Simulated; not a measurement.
# CdTe: the structure under pressure

Aim: for CdTe, follow the structure under pressure.

Program: an electronic-structure code. Level of theory: DFT PBE+D3(BJ), scalar-relativistic, plane waves, PAW. These are calculated values, not measurements.

## 1. The system as given

The structure is trigonal, space group P3_121 (No. 152). Conventional cell: a = 4.625 Å, b = 4.625 Å, c = 10.500 Å, α = 90.00°, β = 90.00°, γ = 120.00°. Around Cd (site symmetry 2) lie 4 Te at 2.89 to 2.91 Å. Around Te (site symmetry 2) lie 4 Cd at 2.89 to 2.91 Å.

As a file:

```cif
data_structure
_symmetry_space_group_name_H-M 'P 1'
_symmetry_Int_Tables_number 1
_cell_length_a 4.6247
_cell_length_b 4.6247
_cell_length_c 10.5000
_cell_angle_alpha 90.000
_cell_angle_beta 90.000
_cell_angle_gamma 120.000
_cell_volume 194.48
loop_
_atom_site_label
_atom_site_type_symbol
_atom_site_fract_x
_atom_site_fract_y
_atom_site_fract_z
_atom_site_occupancy
Cd1 Cd 0.00000 0.49363 0.66667 1
Cd2 Cd 0.50637 0.50637 0.00000 1
Cd3 Cd 0.49363 0.00000 0.33333 1
Te1 Te 0.00000 0.49712 0.16667 1
Te2 Te 0.50288 0.50288 0.50000 1
Te3 Te 0.49712 0.00000 0.83333 1
```

The structure rests on an entry of the Materials Project (structure only); cell or positions may have been set otherwise for this series.

## 2. Cell and atoms relaxed at 6 GPa

Contents of input.yaml:

```yaml
crystal:
  lattice:
    - [4.6246684451, 0.0, 0.0]
    - [-2.3123342226, 4.0050803575, 0.0]
    - [0.0, 0.0, 10.499976]
  atoms:
    - { symbol: Cd, position: [0.0, 0.493627, 0.66666667] }
    - { symbol: Cd, position: [0.506373, 0.506373, 0.0] }
    - { symbol: Cd, position: [0.493627, 0.0, 0.33333333] }
    - { symbol: Te, position: [0.0, 0.497123, 0.16666667] }
    - { symbol: Te, position: [0.502877, 0.502877, 0.5] }
    - { symbol: Te, position: [0.497123, 0.0, 0.83333333] }
scf:
  occupations: { method: gaussian, width: 0.03 }
output:
  forces: true
  stress: true
  eigenvalues: true
  write_density: true
  write_potential: true
  elf: true
  volumetric_format: npy
hamiltonian:
  xc: pbe
  dispersion: d3bj
basis:
  ecutwfc: 450
kpoints:
  mp_grid: { grid: [8, 8, 4] }
relax:
  f_tol: 0.005
  max_steps: 60
  cell: { stress_tol: 0.03, p_target: 6 }
```

On the command line:

```
> dft run input.yaml --threads 5 --pin off --max-ram 15360MiB --backend cpu --events-out ev --progress --plain --runs-dir out
```

Output:

```text
Warning: RAYON_NUM_THREADS=5 ignored (pool sized by the plan → 5); use --threads N
Engine: dft, x86_64-unknown-linux-gnu
Pseudopotentials: kind: paw
Pseudopotential: Cd, paw, valence charge 20, recommended cutoff 420 eV (normal), Cd.paw
Pseudopotential: Te, paw, valence charge 16, recommended cutoff 420 eV (normal), Te.paw
Functional definition: PBE
  parameter kappa = 0.804
  parameter beta = 0.06672455060314922
  exchange = pbe_x(kappa = kappa, mu = beta*pi^2/3)
  correlation = pbe_c(beta = beta)
Crystal: 6 atoms, lattice volume = 194.482 Å³
Basis set: ecut = 450 eV, 4123 PW (Γ), exchange–correlation on 64×64×150 points (8 copies of the dense FFT grid, shifted against one another)
Bands: 65, of which v1, the nominal top of the filled ones, is band 54 counted from 1 (53 counted from 0)
Symmetry: 6 space group operations
Space group: P3121 (ITA 152), of the structure as read, at distance tolerance 5.8e-5 Å
k-points: 35 of 256 (time reversal used)
Non-local potential: Cd, projectors of the file, l = 0: 3, l = 1: 2, l = 2: 2, l = 3: 1
Non-local potential: Te, projectors of the file, l = 0: 2, l = 1: 2, l = 2: 2, l = 3: 2
PAW form: soft (Blöchl's): semilocal exchange-correlation on the pseudo side does not see the compensation charge
PAW one-centre angular grid: Cd, 590 points (default); XC on 64 Gauss nodes
PAW one-centre angular grid: Te, 590 points (default); XC on 64 Gauss nodes
Initial density: superposition of atomic densities (neutral atoms: chi_scale 0, normalization atom), corrected by the library's trained network
Initial wavefunctions: pseudopotential atomic-orbital guess
Functional: x = pbe(κ = 0.804, μ = 0.2195149727645171), c = pbe(β = 0.06672455060314922)
SCF iter   1: F=—  HF=-45707.585851 eV  |F-HF|=—  |Δ(HF+E_count)|=         —  Δρ=1.15e-3  dr2=4.46e-3  ethr=1.77e-3  ⟨swp⟩=7.4  Hψ=8837  notcnv=0  defer=23
preconditioner: auto → LDOS  [metal: Δε(μ)=0.011 eV  Ē_g=10.951 eV  σ=0.030 eV  W_gap=0.20  n_scr=50 (ndim 8)  ℏωp=19.6 eV  f_vac=0.062  D(μ)=0.42/eV (n_scr^D=2)  β→1.0]
SCF iter   2: F=—  HF=-45707.587169 eV  |F-HF|=—  |Δ(HF+E_count)|=   1.32e-3  Δρ=7.33e-4  dr2=2.19e-3  ethr=4.13e-6  ⟨swp⟩=3.8  Hψ=5364  notcnv=0  defer=161
preconditioner: auto → Kerker (q_TF=auto, 2.474 Å⁻¹)  [metal: Δε(μ)=0.019 eV  Ē_g=10.931 eV  σ=0.030 eV  W_gap=0.35  n_scr=50 (ndim 8)  ℏωp=19.6 eV  f_vac=0.062  D(μ)=0.29/eV (n_scr^D=0)  β→0.5]
SCF iter   3: F=—  HF=-45707.586301 eV  |F-HF|=—  |Δ(HF+E_count)|=   8.68e-4  Δρ=2.26e-4  dr2=8.70e-5  ethr=2.03e-6  ⟨swp⟩=2.0  Hψ=3045  notcnv=0  defer=161
SCF iter   4: F=—  HF=-45707.586471 eV  |F-HF|=—  |Δ(HF+E_count)|=   1.70e-4  Δρ=7.16e-5  dr2=1.36e-5  ethr=8.05e-8  ⟨swp⟩=2.0  Hψ=3060  notcnv=0  defer=161
SCF iter   5: F=—  HF=-45707.586480 eV  |F-HF|=—  |Δ(HF+E_count)|=   9.04e-6  Δρ=2.97e-5  dr2=2.91e-6  ethr=1.26e-8  ⟨swp⟩=2.0  Hψ=3083  notcnv=0  defer=161
SCF iter   6: F=—  HF=-45707.586482 eV  |F-HF|=—  |Δ(HF+E_count)|=   1.98e-6  Δρ=1.22e-5  dr2=6.45e-7  ethr=2.69e-9  ⟨swp⟩=2.0  Hψ=3060  notcnv=0  defer=161
SCF iter   7: F=-45707.586483 eV  HF=-45707.586483 eV  |F-HF|=1.38e-8  |Δ(HF+E_count)|=   1.05e-7  Δρ=4.96e-6  dr2=7.59e-8  ethr=9.26e-11  ⟨swp⟩=13.0  Hψ=17018  notcnv=0
SCF 1 converged in 7 iterations: F = -45707.586483 eV  dr2 = 7.59e-8
relax step   1: F+E_penalty+E_count = -45707.58648255 eV  Δ(F+E_penalty+E_count) = +0.000e0 eV  max|allowed force component| = 4.037e-3 eV/Å  Δτ_max = 0.0000 Å  P = -2.178 GPa  Ω = 194.482 Å³  (7 SCF iters, dr2 threshold 1.00e-7 eV, accepted)
[... from here on, the SCF cycles and remarks between the steps are left out ...]
relax step   2: F+E_penalty+E_count = -45707.40506024 eV  Δ(F+E_penalty+E_count) = +1.814e-1 eV  max|allowed force component| = 2.792e-2 eV/Å  Δτ_max = 0.0028 Å  P = +5.496 GPa  Ω = 167.402 Å³  energy of the carried Pulay correction = +6.121e-3 eV  (6 SCF iters, dr2 threshold 6.00e-7 eV, accepted)
relax step   3: F+E_penalty+E_count = -45707.34787133 eV  Δ(F+E_penalty+E_count) = +5.719e-2 eV  max|allowed force component| = 4.075e-2 eV/Å  Δτ_max = 0.0176 Å  P = +6.171 GPa  Ω = 165.507 Å³  energy of the carried Pulay correction = +6.607e-3 eV  (5 SCF iters, dr2 threshold 6.00e-7 eV, accepted)
relax step   4: F+E_penalty+E_count = -45707.35894880 eV  Δ(F+E_penalty+E_count) = -1.108e-2 eV  max|allowed force component| = 1.659e-1 eV/Å  Δτ_max = 0.0949 Å  P = +5.919 GPa  Ω = 165.125 Å³  energy of the carried Pulay correction = +6.704e-3 eV  (6 SCF iters, dr2 threshold 2.82e-7 eV, accepted)
relax step   5: F+E_penalty+E_count = -45707.38636180 eV  Δ(F+E_penalty+E_count) = -2.741e-2 eV  max|allowed force component| = 2.676e-1 eV/Å  Δτ_max = 0.2000 Å  P = +5.455 GPa  Ω = 162.667 Å³  energy of the carried Pulay correction = +7.355e-3 eV  (7 SCF iters, dr2 threshold 6.00e-7 eV, accepted)
relax step   6: F+E_penalty+E_count = -45707.41769230 eV  Δ(F+E_penalty+E_count) = -3.133e-2 eV  max|allowed force component| = 1.882e-1 eV/Å  Δτ_max = 0.1928 Å  P = +4.902 GPa  Ω = 159.561 Å³  energy of the carried Pulay correction = +8.204e-3 eV  (7 SCF iters, dr2 threshold 6.00e-7 eV, accepted)
relax step   7: F+E_penalty+E_count = -45707.31963754 eV  Δ(F+E_penalty+E_count) = +9.805e-2 eV  max|allowed force component| = 1.549e-1 eV/Å  Δτ_max = 0.1931 Å  P = +5.686 GPa  Ω = 153.418 Å³  energy of the carried Pulay correction = +9.966e-3 eV  (6 SCF iters, dr2 threshold 6.00e-7 eV, accepted)
relax step   8: F+E_penalty+E_count = -45707.27493800 eV  Δ(F+E_penalty+E_count) = +4.470e-2 eV  max|allowed force component| = 4.858e-2 eV/Å  Δτ_max = 0.2000 Å  P = +6.195 GPa  Ω = 149.661 Å³  energy of the carried Pulay correction = +1.110e-2 eV  (7 SCF iters, dr2 threshold 6.00e-7 eV, accepted)
relax step   9: F+E_penalty+E_count = -45707.30520737 eV  Δ(F+E_penalty+E_count) = -3.027e-2 eV  max|allowed force component| = 1.167e-3 eV/Å  Δτ_max = 0.0493 Å  P = +5.864 GPa  Ω = 150.129 Å³  energy of the carried Pulay correction = +1.095e-2 eV  (5 SCF iters, dr2 threshold 6.00e-7 eV, accepted)
relax step  10: F+E_penalty+E_count = -45707.26126739 eV  Δ(F+E_penalty+E_count) = +4.394e-2 eV  max|allowed force component| = 1.606e-2 eV/Å  Δτ_max = 0.0068 Å  P = +6.501 GPa  Ω = 148.952 Å³  energy of the carried Pulay correction = +1.131e-2 eV  (5 SCF iters, dr2 threshold 1.55e-7 eV, rejected (line search))
relax step  11: F+E_penalty+E_count = -45707.30088020 eV  Δ(F+E_penalty+E_count) = +4.327e-3 eV  max|allowed force component| = 4.502e-4 eV/Å  Δτ_max = 0.0004 Å  P = +5.939 GPa  Ω = 149.979 Å³  energy of the carried Pulay correction = +1.100e-2 eV  (8 SCF iters, accepted)
relax step  12: F+E_penalty+E_count = -45707.29713405 eV  Δ(F+E_penalty+E_count) = +3.746e-3 eV  max|allowed force component| = 3.009e-4 eV/Å  Δτ_max = 0.0003 Å  P = +5.993 GPa  Ω = 149.870 Å³  energy of the carried Pulay correction = +1.103e-2 eV  (4 SCF iters, dr2 threshold 3.14e-8 eV, accepted)
relax step  13: F+E_penalty+E_count = -45707.29286981 eV  Δ(F+E_penalty+E_count) = +4.264e-3 eV  max|allowed force component| = 2.818e-4 eV/Å  Δτ_max = 0.0000 Å  P = +5.952 GPa  Ω = 149.870 Å³  stress off target by 5.55e-2 GPa  SCF on the basis re-selected at this cell (its energy is not comparable with the rows above)  (6 SCF iters)
relax step  14: F+E_penalty+E_count = -45707.28902169 eV  Δ(F+E_penalty+E_count) = +3.848e-3 eV  max|allowed force component| = 1.137e-4 eV/Å  Δτ_max = 0.0002 Å  P = +6.008 GPa  Ω = 149.766 Å³  energy of the carried Pulay correction = +2.668e-5 eV  (4 SCF iters, dr2 threshold 7.70e-9 eV, accepted)
relax step  15: F+E_penalty+E_count = -45707.28899700 eV  Δ(F+E_penalty+E_count) = +2.469e-5 eV  max|allowed force component| = 1.147e-4 eV/Å  Δτ_max = 0.0000 Å  P = +6.008 GPa  Ω = 149.766 Å³  stress off target by 9.75e-3 GPa  SCF on the basis re-selected at this cell (its energy is not comparable with the rows above)  (4 SCF iters)
basis re-selected at this cell: Δ(F+E_penalty+E_count) = +2.469e-5 eV, ΔP = -0.000 GPa vs the last step (what re-selecting the basis moved, of the pressure what is left beyond the Pulay correction that the steps carried, after the strain that the cell walked since its last selection, with what the two solves' SCF thresholds leave and, on support functions, any second-order correction that the steps lacked; it is no measure of the basis error at this ecutwfc). This SCF's stress stands 9.75e-3 GPa from its target on what of the cell is left free (relax.cell.stress_tol is 3.00e-2 GPa) and its largest allowed force component is 1.15e-4 eV/Å (relax.f_tol is 5.00e-3 eV/Å): within both
SCF converged after 4 iterations
Free energy (F): -45707.288997 eV
Harris-Foulkes:  -45707.288997 eV  (|F-HF|=1.46e-11)
Internal energy: -45707.287538 eV  (E = F + TS)
E sigma→0 (E₀):  -45707.288268 eV
Entropy (-TS):   -0.001459 eV (-0.243 meV/atom)
Fermi energy:    12.324660 eV
--- Per-component energies (eV) ---
  E_band       = -1896.650575
  E_kinetic    = 2065.217461
  E_local      = -12817.874504  (includes V_loc(G=0)·N_el)
  E_nonlocal   = -830.231282
  E_hartree    = 6715.460841
  E_xc         = -907.823958
  E_vxc        = -983.939884  (∫ρ·V_xc dr)
  E_paw        = -26237.108252  (= ΣΔE_a)
  E_vpaw       = -2760.743892  (= ΣTr[D̂ρ^β])
  E_aug_tail   = -0.000024  (compensation charges beyond the density's cutoff)
  E_ewald      = -13692.020830
  E_disp       = -2.906991  (pairwise vdW)
  E_smearing   = -0.001459  (= −TS)
  E_closure    = -0.000000  (closes the sum)
  Σ components = -45707.288997   (vs F -45707.288997, Δ=0.00e0)
--- Forces (eV/Å), atoms counted from 1 ---
  atom   1  Cd     0.00005737    -0.00009936     0.00000000
  atom   2  Cd     0.00005737     0.00009936     0.00000000
  atom   3  Cd    -0.00011473    -0.00000000    -0.00000000
  atom   4  Te     0.00003779    -0.00006546     0.00000000
  atom   5  Te     0.00003779     0.00006546    -0.00000000
  atom   6  Te    -0.00007558    -0.00000000    -0.00000000
  max |Σ_I F_I| component: 2.71e-20 eV/Å
--- Stress (GPa, compression-positive) ---
        6.007490      -0.000000       0.000000
       -0.000000       6.007490      -0.000000
        0.000000      -0.000000       6.009748
  P = ⅓ Tr σ = 6.0082 GPa (60.082 kbar)
--- Band table (eV; the first three rows and the last of 35) ---
  k-point 0: bands = ["-90.2568", "-90.2568", "-90.2568", "-51.3204", "-51.3204", "-51.3201", "-51.3201", "-51.3201", "-51.3201", "-51.3200", "-51.3200", "-51.3200", "-24.1371", "-24.1371", "-24.1370", "-24.1370", "-24.1370", "-24.1370", "-24.1271", "-24.1271", "-24.1251", "-24.1251", "-24.1251", "-24.1251", "-24.1210", "-24.1203", "-24.1203", "-0.1543", "0.7747", "0.7747", "3.5422", "3.5422", "3.5422", "3.5422", "3.6683", "3.6683", "3.7078", "3.7078", "3.7486", "3.7592", "3.7592", "3.8440", "3.8440", "3.8440", "3.8440", "7.3587", "7.3587", "11.6132", "11.7727", "11.7727", "12.2108", "12.2109", "12.2109", "12.2109", "13.3655", "15.3680", "15.3680", "17.0144", "17.0144", "17.0144", "17.0144", "17.9824", "17.9824", "19.3942", "19.6280"]
[... 3 lines left out ...]
--- Relaxed structure (13 steps of the walk, 12 accepted, 2 SCFs on fresh bases) ---
  F+E_penalty+E_count = -45707.28899700 eV   max|allowed force component| = 1.147e-4 eV/Å   (the final SCF, on the basis selected at the relaxed cell)
  cell:  # Å, volume = 149.7663 Å³
    - [4.109927271002131, 2.5654470516844324e-11, -5.746135887584499e-17]
    - [-2.0549636355232828, 3.55930142438147, 2.8730679438048544e-17]
    - [-1.3046186905913232e-16, -4.838848394282619e-28, 10.238000100477892]
  atoms:
    - { symbol: Cd, position: [7.667322385144328e-17, 0.3333387830074451, 0.6666666666666667] }
    - { symbol: Cd, position: [0.666661216992555, 0.666661216992555, 3.218929661606867e-18] }
    - { symbol: Cd, position: [0.333338783007445, -6.104506799780637e-18, 0.33333333333333337] }
    - { symbol: Te, position: [1.4406839623319094e-16, 0.33333788317736246, 0.16666666666666669] }
    - { symbol: Te, position: [0.6666621168226379, 0.6666621168226379, 0.5] }
    - { symbol: Te, position: [0.33333788317736235, -6.665102537889311e-18, 0.8333333333333335] }
```

Wall time 2.8 min (5 threads of Intel Xeon Platinum 8259CL at 2.50GHz (Skylake/Cascade Lake), shared host); peak memory 0.94 GiB.

Step by step:

| step | E - E(step 1) (eV/cell) | largest force component (eV/Å) | pressure (GPa) | volume (Å³) |
| --- | --- | --- | --- | --- |
| 1 | 0.0000 | 0.0040 | -2.18 | 194.48 |
| 2 | 0.1814 | 0.0279 | 5.50 | 167.40 |
| 3 | 0.2386 | 0.0408 | 6.17 | 165.51 |
| 4 | 0.2275 | 0.1659 | 5.92 | 165.13 |
| 5 | 0.2001 | 0.2676 | 5.45 | 162.67 |
| 6 | 0.1688 | 0.1882 | 4.90 | 159.56 |
| 7 | 0.2668 | 0.1549 | 5.69 | 153.42 |
| 8 | 0.3115 | 0.0486 | 6.20 | 149.66 |
| 9 | 0.2813 | 0.0012 | 5.86 | 150.13 |
| 10 | 0.3252 | 0.0161 | 6.50 | 148.95 |
| 11 | 0.2856 | 0.0004 | 5.94 | 149.98 |
| 12 | 0.2893 | 0.0003 | 5.99 | 149.87 |
| 13 | 0.2936 | 0.0003 | 5.95 | 149.87 |
| 14 | 0.2975 | 0.0001 | 6.01 | 149.77 |
| 15 | 0.2975 | 0.0001 | 6.01 | 149.77 |

Step 1 is the start. Steps 13, 15 each repeat the geometry before them on a plane-wave basis chosen anew, so the energy can jump there without any move. Step 10 was tried and not accepted.

«Before» is this run's own start.

|  | before | after | change |
| --- | --- | --- | --- |
| a (Å) | 4.625 | 4.110 | -11.1 % |
| b (Å) | 4.625 | 4.110 | -11.1 % |
| c (Å) | 10.500 | 10.238 | -2.5 % |
| volume (Å³/atom) | 32.41 | 24.96 | -23.0 % |
| shortest distance (Å) | 2.894 | 2.923 | +1.0 % |
| space group (0.01 Å) | P3_121 | R-3m | changed |

Density in a lattice plane of the grid's cell (edges 4.11 and 10.24 Å, at 0.333 of the third edge), which holds Cd and Te.

Values in e/Å³, 12 rows by 6 columns:
```
 0.03  0.06  0.17  0.28  0.17  0.06
 0.06  0.09  0.23  0.36  0.23  0.09
 1.32  0.40  0.17  0.18  0.17  0.40
25.61  3.98  0.15  0.08  0.15  4.00
 1.58  0.43  0.17  0.18  0.17  0.43
 0.06  0.09  0.23  0.36  0.23  0.09
 0.03  0.06  0.17  0.28  0.17  0.06
 0.09  0.09  0.15  0.25  0.15  0.09
 0.92  0.49  0.17  0.11  0.17  0.49
16.99  2.65  0.23  0.08  0.23  2.67
 1.11  0.49  0.17  0.11  0.17  0.49
 0.09  0.09  0.15  0.25  0.15  0.09
```
Columns run along the first of these edges and rows up along the second, over one cell in 6 and 12 even steps from the bottom left corner. Atoms in the plane (fractional): Cd at (0.00, 0.67), Te at (0.00, 0.17).

ELF in the same plane.

Values, 12 rows by 6 columns:
```
0.02 0.09 0.35 0.42 0.35 0.09
0.09 0.20 0.59 0.61 0.59 0.19
0.34 0.19 0.35 0.54 0.35 0.19
0.91 0.45 0.15 0.11 0.15 0.45
0.34 0.19 0.35 0.53 0.35 0.19
0.08 0.20 0.59 0.60 0.59 0.20
0.02 0.09 0.35 0.42 0.35 0.09
0.30 0.19 0.15 0.16 0.15 0.19
0.50 0.58 0.34 0.14 0.35 0.58
0.24 0.33 0.59 0.11 0.59 0.33
0.46 0.58 0.35 0.14 0.35 0.58
0.29 0.18 0.15 0.16 0.15 0.18
```
Columns run along the first of these edges and rows up along the second, over one cell in 6 and 12 even steps from the bottom left corner. Atoms in the plane (fractional): Cd at (0.00, 0.67), Te at (0.00, 0.17).

Both are smooth fields of the valence electrons: close to the nuclei they are not physical.

Maxima of ELF outside the ion cores: 0.63 on the Te–Cd line, 1.2 Å from Te; 0.63 beside Te, off the lines to its neighbours, 1.3 Å from Te.

(Part 1 of 3 ends here.)
